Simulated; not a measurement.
# EuAgSeF (P4/nmm): melt, quench and glass

What does a liquid and a glass of the formula of EuAgSeF (P4/nmm) look like? Random packing, a short run at 2530 K, a quench and a relaxation.

Program: an electronic-structure code. Level of theory: DFT PBEsol, scalar-relativistic, plane waves, PAW. These are calculated values, not measurements.

1 further run of the same task is left out (set aside as unsound or not needed).

### Step 1. The structure to begin with

The cell holds 16 atoms (Ag4Eu4F4Se4): a = 6.872 Å, b = 6.872 Å, c = 6.872 Å, α = 90.00°, β = 90.00°, γ = 90.00°.

As a file:

```
CELL_PARAMETERS angstrom
6.87173 0.00000 0.00000
0.00000 6.87173 0.00000
0.00000 0.00000 6.87173
ATOMIC_POSITIONS crystal
Ag 0.16033 0.07842 0.71233
Ag 0.07916 0.64813 0.94394
Ag 0.53394 0.20467 0.90349
Ag 0.64989 0.06929 0.61203
Eu 0.71841 0.83274 0.07402
Eu 0.87371 0.49426 0.47653
Eu 0.29279 0.67206 0.31177
Eu 0.43174 0.74636 0.74257
F 0.93548 0.79097 0.46210
F 0.44738 0.33459 0.30426
F 0.45179 0.62144 0.10042
F 0.76548 0.18703 0.26119
Se 0.78324 0.48715 0.02446
Se 0.87816 0.03919 0.83468
Se 0.18437 0.94211 0.08494
Se 0.21176 0.40927 0.58496
```

The host was relaxed before at PBEsol: a = 4.061 Å, b = 4.061 Å, c = 9.108 Å, α = 90.00°, β = 90.00°, γ = 90.00° (conventional cell), 18.778 Å³/atom.

### Step 2. Relaxing the overlaps of the random packing

Input file input.yaml:

```yaml
crystal:
  lattice:
    - [6.8717303596, 0.0, 0.0]
    - [0.0, 6.8717303596, 0.0]
    - [0.0, 0.0, 6.8717303596]
  atoms:
    - { symbol: Ag, position: [0.1603256012, 0.0784201452, 0.7123292715] }
    - { symbol: Ag, position: [0.0791587875, 0.648129818, 0.9439441419] }
    - { symbol: Ag, position: [0.5339388012, 0.2046722134, 0.9034856356] }
    - { symbol: Ag, position: [0.6498865966, 0.0692891557, 0.6120320188] }
    - { symbol: Eu, position: [0.718406422, 0.8327378987, 0.0740200191], spin: 7.29 }
    - { symbol: Eu, position: [0.8737076679, 0.4942598593, 0.4765346833], spin: 7.29 }
    - { symbol: Eu, position: [0.2927881396, 0.6720586494, 0.3117681107], spin: 7.29 }
    - { symbol: Eu, position: [0.4317358507, 0.7463588028, 0.7425744912], spin: 7.29 }
    - { symbol: F, position: [0.9354849595, 0.790965312, 0.4620996047] }
    - { symbol: F, position: [0.4473824916, 0.3345858349, 0.3042595018] }
    - { symbol: F, position: [0.4517884192, 0.6214372932, 0.1004236713] }
    - { symbol: F, position: [0.7654801445, 0.1870333207, 0.2611894369] }
    - { symbol: Se, position: [0.7832429569, 0.4871484557, 0.0244606303] }
    - { symbol: Se, position: [0.8781636801, 0.0391927819, 0.8346783877] }
    - { symbol: Se, position: [0.1843709431, 0.9421108411, 0.0849413895] }
    - { symbol: Se, position: [0.2117587347, 0.4092659235, 0.5849627278] }
basis:
  ecutwfc: 420
kpoints:
  mp_grid: { grid: [1, 1, 1] }
hamiltonian:
  xc: pbesol
scf:
  occupations: { method: gaussian, width: 0.1 }
  lower_state_search: "off"
  convergence: { dr2_threshold: 0.0001 }
output:
  forces: true
  stress: false
  eigenvalues: true
  populations: true
  hubbard: { sites: [{ species: Eu, l: f }] }
magnetization:
  spin_polarized: true
relax:
  adjacent_minimum: "off"
  f_tol: 0.3
  max_steps: 10
```

On the command line:

```console
> dft run input.yaml --threads 8 --pin off --max-ram 14336MiB --backend cpu --events-out ev --progress --plain --runs-dir out
```

The program printed:

```text
Warning: scf.convergence.dr2_threshold = 1e-4 eV is looser than this run's default, which is 1e-7 eV or tighter. The error in the forces grows as the threshold's square root, so leave the key out unless less accurate forces are enough
Warning: RAYON_NUM_THREADS=8 ignored (pool sized by the plan → 8); use --threads N
Eu: projections on atomic orbitals take those of the free atom [Kr 4d10] 4f7 5s2 5p6 5d0 6s2, of charge +0.00 (hamiltonian.pseudopotentials.projection_atoms); the dataset's partial waves leave at most 1.0e-3 of an orbital's norm unspanned inside its sphere
Engine: dft, aarch64-unknown-linux-gnu
Pseudopotentials: kind: paw
Pseudopotential: Ag, paw, valence charge 19, recommended cutoff 420 eV (normal), Ag.paw
Pseudopotential: Eu, paw, valence charge 17, recommended cutoff 420 eV (normal), Eu.paw
Pseudopotential: F, paw, valence charge 7, recommended cutoff 420 eV (normal), F.paw
Pseudopotential: Se, paw, valence charge 16, recommended cutoff 420 eV (normal), Se.paw
Functional definition: PBEsol
  exchange = pbesol_x
  correlation = pbesol_c
Crystal: 16 atoms, lattice volume = 324.488 Å³
Basis set: ecut = 420 eV, 6355 PW (Γ), exchange–correlation on 96×96×96 points (8 copies of the dense FFT grid, shifted against one another)
Bands: 160, of which v1, the nominal top of the filled ones, is band 118 counted from 1 (117 counted from 0)
Symmetry: 1 space group operations
Space group: P1 (ITA 1), of the structure as read, at distance tolerance 6.9e-5 Å
Magnetic group: BNS 1.1 (UNI 1), of the structure as read, at distance tolerance 6.9e-5 Å
k-points: 1
Non-local potential: Ag, projectors of the file, l = 0: 3, l = 1: 2, l = 2: 2, l = 3: 1
Non-local potential: Eu, projectors of the file, l = 0: 3, l = 1: 2, l = 2: 2, l = 3: 3
Non-local potential: F, projectors of the file, l = 0: 2, l = 1: 2, l = 2: 1
Non-local potential: Se, projectors of the file, l = 0: 2, l = 1: 2, l = 2: 3, l = 3: 1
PAW form: soft (Blöchl's): semilocal exchange-correlation on the pseudo side does not see the compensation charge
PAW frozen core: Ag, regenerated for the run's functional, and the local potential with it (the file was generated under x = pbe(κ = 0.804, μ = 0.2195149727645171), c = pbe(β = 0.06672455060314922))
PAW frozen core: Eu, regenerated for the run's functional, and the local potential with it (the file was generated under x = pbe(κ = 0.804, μ = 0.2195149727645171), c = pbe(β = 0.06672455060314922))
PAW frozen core: F, regenerated for the run's functional, and the local potential with it (the file was generated under x = pbe(κ = 0.804, μ = 0.2195149727645171), c = pbe(β = 0.06672455060314922))
PAW frozen core: Se, regenerated for the run's functional, and the local potential with it (the file was generated under x = pbe(κ = 0.804, μ = 0.2195149727645171), c = pbe(β = 0.06672455060314922))
PAW one-centre angular grid: Ag, 590 points (default); XC on 64 Gauss nodes
PAW one-centre angular grid: Eu, 590 points (default); XC on 64 Gauss nodes
PAW one-centre angular grid: F, 110 points (default); XC on 64 Gauss nodes
PAW one-centre angular grid: Se, 590 points (default); XC on 64 Gauss nodes
Initial density: superposition of atomic densities (chi_scale 0.1, normalization cell, long waves 57 % of neutral atoms (reshape's long-wave potential 1.57 eV rms, cloud 2.02 Å wide))
Starting moments: Σ|m| = 29.16 μB on 4 of 16 sites
Initial wavefunctions: pseudopotential atomic-orbital guess
Functional: x = pbesol(κ = 0.804, μ = 0.12345679012345678), c = pbesol(β = 0.046)
SCF iter   1: F=—  HF=-89686.896097 eV  |F-HF|=—  |Δ(HF+E_count)|=         —  Δρ=2.63e-1 (↑2.63e-1 ↓2.37e-1)  dr2=8.91e2  dr2_m=7.16e1  M=26.996 μB ∫|m|=28.022 μB  β_m=0.30  ethr=3.10e-3  ⟨swp⟩=6.0  Hψ=1213  notcnv=0  defer=5
preconditioner: auto → Kerker (q_TF=auto, 2.587 Å⁻¹)  [metal: Δε(μ)=0.003 eV  Ē_g=11.583 eV  σ=0.100 eV  W_gap=0.02  n_scr=92 (ndim 8)  ℏωp=25.7 eV  f_vac=0.051  D(μ)=28.28/eV (n_scr^D=340)]
[... 39 lines left out ...]
SCF iter  36: F=—  HF=-89645.540868 eV  |F-HF|=—  |Δ(HF+E_count)|=   9.00e-7  Δρ=1.73e-4 (↑1.73e-4 ↓2.37e-5)  dr2=1.17e-4  dr2_m=2.31e-5  M=27.833 μB ∫|m|=28.529 μB  β_m=0.33  ethr=1.72e-7  ⟨swp⟩=1.0  Hψ=275  notcnv=0  defer=45
SCF iter  37: F=-89645.540863 eV  HF=-89645.540868 eV  |F-HF|=4.25e-6  |Δ(HF+E_count)|=   1.22e-7  Δρ=3.50e-5 (↑3.50e-5 ↓5.73e-6)  dr2=4.67e-6  dr2_m=9.63e-7  M=27.834 μB ∫|m|=28.530 μB  ethr=4.24e-8  ⟨swp⟩=12.0  Hψ=1474  notcnv=0
SCF 1 converged in 37 iterations: F = -89645.540863 eV  dr2 = 4.67e-6
relax step   1: F+E_penalty+E_count = -89645.54086330 eV  Δ(F+E_penalty+E_count) = +0.000e0 eV  max|allowed force component| = 6.181e0 eV/Å  Δτ_max = 0.0000 Å  (37 SCF iters, accepted)
[... 28 lines left out ...]
relax step   2: F+E_penalty+E_count = -89650.11537627 eV  Δ(F+E_penalty+E_count) = -4.575e0 eV  max|allowed force component| = 3.103e0 eV/Å  Δτ_max = 0.1907 Å  (19 SCF iters, accepted)
[... 88 lines left out ...]
relax step   5: F+E_penalty+E_count = -89656.60172889 eV  Δ(F+E_penalty+E_count) = -1.695e0 eV  max|allowed force component| = 1.464e0 eV/Å  Δτ_max = 0.1960 Å  (22 SCF iters, accepted)
[... 164 lines left out ...]
relax step  10: F+E_penalty+E_count = -89660.52189627 eV  Δ(F+E_penalty+E_count) = -4.597e-1 eV  max|allowed force component| = 5.645e-1 eV/Å  Δτ_max = 0.1957 Å  (27 SCF iters, accepted)
Step failed. What follows is not a result of the run: it is the report of the last solve that finished, which converged after 27 SCF iterations.
Magnetization: 26.0000 μB (131.0000 up, 105.0000 down)
Absolute magnetization: 27.9511 μB (∫|ρ↑−ρ↓|, with the PAW one-centre terms)
Spin contamination: 0.6858 ħ² per cell (⟨S²⟩ above its minimum at these occupations)
Per-site moments (μB) at R_I (Å): [(-0.012495006523936657, 1.0618348584351287), (-0.04237674345261995, 1.0345225495377088), (-0.03046080537053963, 1.087869152616701), (-0.005199743100569817, 1.0116203934606258), (6.214460569671025, 0.8857096769115893), (6.274441753427412, 0.8899299471192), (6.3776989200765275, 0.9314600365200592), (6.387779987731589, 0.9286447238890335), (-0.019012593851242723, 0.9310810226590183), (-0.03402579579028159, 0.943186605435235), (-0.028709996690505987, 0.9286447238890335), (-0.01752107838915541, 0.8857096769115893), (-0.21763276536012408, 1.0345225495377088), (-0.07644588215944027, 1.087869152616701), (-0.09736416876016439, 1.1154525177661643), (-0.13432016111099573, 1.0538704867689006)]
Free energy (F): -89660.521896 eV
Harris-Foulkes:  -89660.521967 eV  (|F-HF|=7.03e-5)
Internal energy: -89660.450350 eV  (E = F + TS)
E sigma→0 (E₀):  -89660.486123 eV
Entropy (-TS):   -0.071546 eV (-4.472 meV/atom)
Fermi energy:    11.166619 eV
--- Per-component energies (eV) ---
  E_band       = -2719.464865
  E_kinetic    = 4848.812266
  E_local      = -30982.855627  (includes V_loc(G=0)·N_el)
  E_nonlocal   = 121.155287
  E_hartree    = 13882.349184
  E_xc         = -2181.596914
  E_vxc        = -2564.582370  (∫ρ·V_xc dr)
  E_paw        = -48714.968270  (= ΣΔE_a)
  E_vpaw       = -1906.789507  (= ΣTr[D̂ρ^β])
  E_aug_tail   = 0.006783  (compensation charges beyond the density's cutoff)
  E_ewald      = -26641.194912
  E_core_change = 7.841853  (= ΣΔE_core)
  E_smearing   = -0.071546  (= −TS)
  E_closure    = -0.000000  (closes the sum)
  Σ components = -89660.521896   (vs F -89660.521896, Δ=0.00e0)
--- Forces (eV/Å), atoms counted from 1 ---
  atom   1  Ag    -0.00016958     0.02647475     0.08014485
  atom   2  Ag    -0.14647385    -0.04706393    -0.21727308
  atom   3  Ag     0.00008750     0.02514791    -0.14298536
  atom   4  Ag    -0.42557328     0.02021275    -0.42340581
  atom   5  Eu     0.18679823     0.00541209     0.03547843
  atom   6  Eu     0.24751305    -0.19226082     0.40220265
  atom   7  Eu     0.09298802    -0.05889274    -0.01117877
  atom   8  Eu     0.00173542    -0.13210982    -0.04180127
  atom   9  F      0.08551804    -0.22959643    -0.10994179
  atom  10  F      0.18059170     0.56435576     0.38314943
  atom  11  F      0.04912926     0.17304071    -0.01498667
  atom  12  F     -0.20380801     0.02912076     0.05566586
  atom  13  Se    -0.00657226    -0.08795401    -0.18490801
  atom  14  Se    -0.18661252    -0.19919110    -0.15269718
  atom  15  Se     0.09573980     0.17793070     0.22626640
  atom  16  Se     0.03226505    -0.07654304     0.12526254
  max |Σ_I F_I| component: 8.99e-3 eV/Å
--- Band table (eV) ---
[... 2 lines left out ...]
End of that report.
Error: geometry relaxation did not converge after 10 steps: max|allowed force component| = 5.64e-1 eV/Å (threshold 3.0e-1). Raise `relax.max_steps` over both its present limit and 10, loosen `relax.f_tol`, or start from a geometry closer to equilibrium. Where this run's directory can be resumed (`checkpoint.write`), a resume goes on for up to `relax.max_steps` more
```

Wall time 71 s (8 threads of Arm Neoverse V1, shared host); peak memory 0.71 GiB.

The steps of the relaxation:

```tsv
step	energy from step 1 (eV/cell)	largest force component (eV/Å)
1	0.0000	6.1809
2	-4.5745	3.1034
3	-7.2963	2.2449
4	-9.3662	1.5157
5	-11.0609	1.4644
6	-12.2447	1.0047
7	-13.2716	0.6826
8	-13.9889	0.6201
9	-14.5213	0.5560
10	-14.9810	0.5645
```

Step 1 is the start. The run ended unconverged after 10 steps.

Largest move: Ag4, 1.51 Å.

### Step 3. The hot run at 2530 K

Input file input.yaml:

```yaml
crystal:
  lattice:
    - [6.8717303596, 0.0, 0.0]
    - [0.0, 6.8717303596, 0.0]
    - [0.0, 0.0, 6.8717303596]
  atoms:
    - { symbol: Ag, position: [0.1829204486, 0.036469417, 0.7010244506] }
    - { symbol: Ag, position: [0.0521343215, 0.7143192097, 0.8548459693] }
    - { symbol: Ag, position: [0.4958698642, 0.2149976676, 0.9061791825] }
    - { symbol: Ag, position: [0.4799192965, 0.0565432547, 0.4736187] }
    - { symbol: Eu, position: [0.796255923, 0.8642379269, 0.1613168652], spin: 7.29 }
    - { symbol: Eu, position: [0.8315484894, 0.3816831952, 0.5025208818], spin: 7.29 }
    - { symbol: Eu, position: [0.2568559748, 0.639302442, 0.309573701], spin: 7.29 }
    - { symbol: Eu, position: [0.5189307224, 0.7055013434, 0.7770956834], spin: 7.29 }
    - { symbol: F, position: [0.9254001055, 0.7015909746, 0.4157990565] }
    - { symbol: F, position: [0.5247739378, 0.4375218239, 0.3863802654] }
    - { symbol: F, position: [0.5022523905, 0.7139526354, 0.104173616] }
    - { symbol: F, position: [0.7845724028, 0.1401101251, 0.3075781338] }
    - { symbol: Se, position: [0.8341044686, 0.462891562, 0.004665346] }
    - { symbol: Se, position: [0.7856676146, 0.0300944579, 0.7355389015] }
    - { symbol: Se, position: [0.2080638973, 1.0329727199, 0.1033809481] }
    - { symbol: Se, position: [0.2183502439, 0.4254775503, 0.690011795] }
basis:
  ecutwfc: 420
kpoints:
  mp_grid: { grid: [1, 1, 1] }
hamiltonian:
  xc: pbesol
scf:
  occupations: { method: gaussian, width: 0.1 }
  lower_state_search: "off"
  convergence: { dr2_threshold: 1.0e-06 }
output:
  forces: true
  stress: true
  eigenvalues: true
  populations: true
magnetization:
  spin_polarized: true
md:
  timestep: 2.0
  n_steps: 144
  ensemble: nvt_langevin
  friction: 0.04
  temperature: 2530
  initial_velocities: maxwell_boltzmann
  seed: 1834
```

On the command line:

```console
> dft run input.yaml --threads 8 --pin off --max-ram 14336MiB --backend cpu --events-out ev --progress --plain --runs-dir out
```

The program printed (excerpt; [...] marks lines left out):

```text
Warning: md: disabling space-group detection — thermal motion breaks the input geometry's symmetry, so no spatial operation reduces the k-mesh or symmetrises the density; time reversal is kept, so that k and −k are solved as one point where they differ and the mesh holds both, and exact [...]
Warning: scf.convergence.dr2_threshold = 1e-6 eV is looser than this run's default, which is 1e-7 eV or tighter. The error in the forces grows as the threshold's square root, so leave the key out unless less accurate forces are enough
Warning: output.stress: scf.convergence.dr2_threshold = 1e-6 eV is looser than the 1.6e-9 eV advised for a printed stress (1e-10 eV for each atom of the cell: 16). What an SCF threshold leaves in a stress goes as its square root, and in the free energy as the threshold itself, and one [...]
Warning: RAYON_NUM_THREADS=8 ignored (pool sized by the plan → 8); use --threads N
[...]
[... 1 set-up line as earlier in the session ...]
k-points: 1
[...]
Starting moments: Σ|m| = 29.16 μB on 4 of 16 sites
[...]
SCF iter   1: F=—  HF=-89680.464470 eV  |F-HF|=—  |Δ(HF+E_count)|=         —  Δρ=2.12e-1 (↑2.12e-1 ↓1.88e-1)  dr2=2.11e2  dr2_m=8.65e1  M=26.215 μB ∫|m|=28.806 μB  β_m=1.00  ethr=3.10e-3  ⟨swp⟩=6.0  Hψ=1207  notcnv=0  defer=1
[...]
spin=Collinear: Kerker preconditioning applied to the charge; magnetization (m = ρ↑ − ρ↓) channel mixes plain (no charge-response kernel on spin).
[...]
spin-set hold released at iteration 16 (site moments' squared step at or under half its running peak, from the soft ceiling on): the magnetisation degrees of freedom join the quasi-Newton model from the next iteration; the mixer history was flushed
[...]
SCF iter  23: F=—  HF=-89660.549384 eV  |F-HF|=—  |Δ(HF+E_count)|=   1.41e-2  Δρ=2.16e-2 (↑2.16e-2 ↓7.96e-4)  dr2=1.85e0  dr2_m=3.31e-1  M=26.000 μB ∫|m|=27.811 μB  β_m=0.68  ethr=3.33e-4  ⟨swp⟩=3.5  Hψ=421  notcnv=0  defer=51
```

### Step 4. The output, continued: melt, thermostat set to 2530 K

Output, continued (excerpt; [...] marks lines left out):

```text
SCF iter  24: F=—  HF=-89660.535654 eV  |F-HF|=—  |Δ(HF+E_count)|=   1.37e-2  Δρ=1.21e-2 (↑1.21e-2 ↓4.37e-4)  dr2=5.58e-1  dr2_m=1.10e-1  M=26.000 μB ∫|m|=27.871 μB  β_m=0.58  ethr=3.33e-4  ⟨swp⟩=3.5  Hψ=467  notcnv=0  defer=49
[...]
md step    51: t =   102.00 fs  T =  2400.8 K  F+E_penalty+E_count = -89658.77696007 eV  E_kin = 4.965323 eV  P_inst = 7.5696 GPa  (21 SCF iters)
[...]
md step    66: t =   132.00 fs  T =  1498.4 K  F+E_penalty+E_count = -89658.56438306 eV  E_kin = 3.098931 eV  P_inst = 7.5021 GPa  (19 SCF iters)
md step    67: t =   134.00 fs  T =  1230.6 K  F+E_penalty+E_count = -89658.40008341 eV  E_kin = 2.545054 eV  P_inst = 7.5590 GPa  (18 SCF iters)
```

### Step 5. The log goes on: melt, thermostat set to 2530 K

Output, continued (excerpt; [...] marks lines left out):

```text
md step    68: t =   136.00 fs  T =  1013.7 K  F+E_penalty+E_count = -89658.24487261 eV  E_kin = 2.096414 eV  P_inst = 7.6131 GPa  (21 SCF iters)
[...]
md step    87: t =   174.00 fs  T =  1902.9 K  F+E_penalty+E_count = -89658.55469026 eV  E_kin = 3.935598 eV  P_inst = 6.6936 GPa  (24 SCF iters)
[...]
md step   106: t =   212.00 fs  T =  1978.0 K  F+E_penalty+E_count = -89658.55043432 eV  E_kin = 4.090723 eV  P_inst = 6.4935 GPa  (24 SCF iters)
[...]
     3     Ag     18.3268    -0.0159
     4     Eu     16.4296     6.6738
     5     Eu     16.7089     6.7307
     6     Eu     16.5975     6.6652
     7     Eu     16.8285     6.7624
     8      F      7.3637    -0.0107
     9      F      7.3062    -0.0069
    10      F      7.3169    -0.0339
    11      F      7.3060    -0.0084
    12     Se     16.3596    -0.2622
    13     Se     16.3764    -0.1435
    14     Se     16.4779    -0.2390
    15     Se     16.3334    -0.1172
  spilling = 0.002654 (of n_electrons = 236.000000)
```

Wall time 10 min (8 threads of Arm Neoverse V1, shared host); peak memory 0.81 GiB.

### Step 6. Frames and traces

The trajectory, every 11 steps (energies from step 0); msd is the mean square displacement from the start, the centre of mass held:

```tsv
time (fs)	T (K)	potential energy change (meV/atom)	pressure (GPa)	msd F (Å²)	msd Ag (Å²)	msd Eu (Å²)	msd Se (Å²)
0.0	2372	0.0	5.4	0.000	0.000	0.000	0.000
22.0	3071	80.3	7.8	0.052	0.042	0.010	0.027
44.0	2642	143.9	8.5	0.106	0.117	0.031	0.102
66.0	2596	176.0	9.5	0.150	0.268	0.045	0.107
88.0	2102	141.6	8.3	0.145	0.304	0.067	0.108
110.0	2842	63.3	7.0	0.323	0.333	0.098	0.120
132.0	1498	122.3	7.5	0.577	0.373	0.183	0.109
154.0	2092	143.7	7.8	0.740	0.359	0.219	0.113
176.0	1545	119.6	6.3	0.889	0.336	0.224	0.168
198.0	2449	96.9	6.5	0.873	0.406	0.239	0.200
220.0	2008	126.4	5.6	0.899	0.439	0.213	0.239
242.0	1996	105.4	4.3	0.767	0.508	0.163	0.220
264.0	2496	119.4	6.1	0.506	0.570	0.145	0.152
286.0	2613	130.3	7.5	0.465	0.610	0.173	0.116
288.0	2308	139.6	7.6	0.475	0.612	0.173	0.115
```

time (fs), T (K) and a bar:
```
      0.0       2372 ####################
     12.0       2480 ######################
     26.0       2805 ############################
     38.0       2200 ################
     50.0       2470 #####################
     62.0       2864 #############################
     76.0       2493 ######################
     88.0       2102 ##############
    100.0       2130 ###############
    112.0       2901 ##############################
    126.0       2269 #################
    138.0       1388 
    150.0       1886 ##########
    162.0       2246 #################
    176.0       1545 ###
    188.0       2483 ######################
    200.0       2353 ###################
    212.0       1978 ############
    226.0       1606 ####
    238.0       1610 ####
    250.0       2427 #####################
    262.0       2119 ##############
    276.0       2819 ############################
    288.0       2308 ##################
```

Pair distribution over the second half of the run:

```tsv
r (Å)	g Ag–Ag	g Ag–Eu	g Ag–F
0.68	0.00	0.00	0.00
0.84	0.00	0.00	0.00
1.00	0.00	0.00	0.00
1.16	0.00	0.00	0.00
1.32	0.00	0.00	0.00
1.48	0.00	0.00	0.00
1.64	0.00	0.00	0.00
1.80	0.00	0.00	0.00
1.96	0.00	0.00	0.17
2.12	0.00	0.00	0.90
2.28	0.00	0.00	0.78
2.44	1.66	0.00	0.33
2.60	3.65	0.06	0.14
2.76	1.83	0.56	0.61
2.92	1.61	0.49	0.81
3.08	2.17	1.37	1.52
3.24	1.79	1.83	0.96
```

First peaks of g(r) that rise above 1 (not always the tallest), and, where a minimum follows, the mean number of second-named atoms round a first-named one up to the next minimum:

```tsv
pair	peak (Å)	height	minimum (Å)	neighbours
Ag–Ag	2.60	3.7	-	-
```

[end of part 1 of 4]
